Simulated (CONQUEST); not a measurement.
# TiBr2 under changes of volume

One of the cells (25.175 Å³/atom); the others are scaled copies at fixed shape and fractional positions:

```xyz
6
Lattice="3.6530 0.0000 0.0000 0.0000 6.3272 0.0000 0.0000 0.0000 6.5350" Properties=species:S:1:pos:R:3 pbc="T T T"
Br    0.0000    2.1091    1.6337
Br    1.8265    5.2727    1.6337
Br    0.0000    4.2182    4.9012
Br    1.8265    1.0545    4.9012
Ti    0.0000    0.0000    0.0000
Ti    1.8265    3.1636    0.0000
```

```yaml
Program: CONQUEST 1.3
Functional: LDA-PZ
Potentials_or_basis: PseudoDojo NC LDA, SZ, linear scaling with L range 14 bohr, grid of 36 × 60 × 64 points
Occupations: none (density matrix without k points)
Spin: no spin polarisation
```

| volume (Å³/atom) | energy over the lowest point (meV/atom) | largest force (eV/Å) |
| --- | --- | --- |
| 23.200 | 21.15 | 1.159 |
| 24.187 | 0.22 | 0.746 |
| 24.681 | 0.00 | 0.515 |
| 25.175 | 0.75 | 0.332 |
| 25.668 | 4.58 | 0.185 |
| 26.162 | ? | ? |

Question: What does the run at 26.162 Å³/atom give?

Answer: Energy over the lowest point 11.40 meV/atom; largest force 0.025 eV/Å.

Worked out: A Birch-Murnaghan fit of order 3 (a polynomial in V^(-2/3)) to the other rows has its minimum at 24.58 Å³/atom with B0 = V·E''(V) = 56 GPa (rough, since the energies scatter) at fixed shape and positions, which overstates the stiffness. It gives 7.42 meV/atom at 26.162 Å³/atom, against the run's 11.40. Pressures are left out, since they don't match the slope of the energies.


Caveats: the atomic basis is small; the density matrix is cut off at a finite range, which raises the energy and shifts forces and pressure; the cell's inner coordinates are idealised or old, which leaves forces on the atoms; the basis of atomic orbitals isn't converged, which shifts pressures, moduli and gaps.

Timing: 6 timed runs behind this (LDA-PZ equation of state) needed 1.8 to 2.7 min of wall time each (median 2.1 min), on one thread of AMD EPYC 9R45 (Zen 5). Launch command: `Conquest`. The hosts were shared with other jobs.
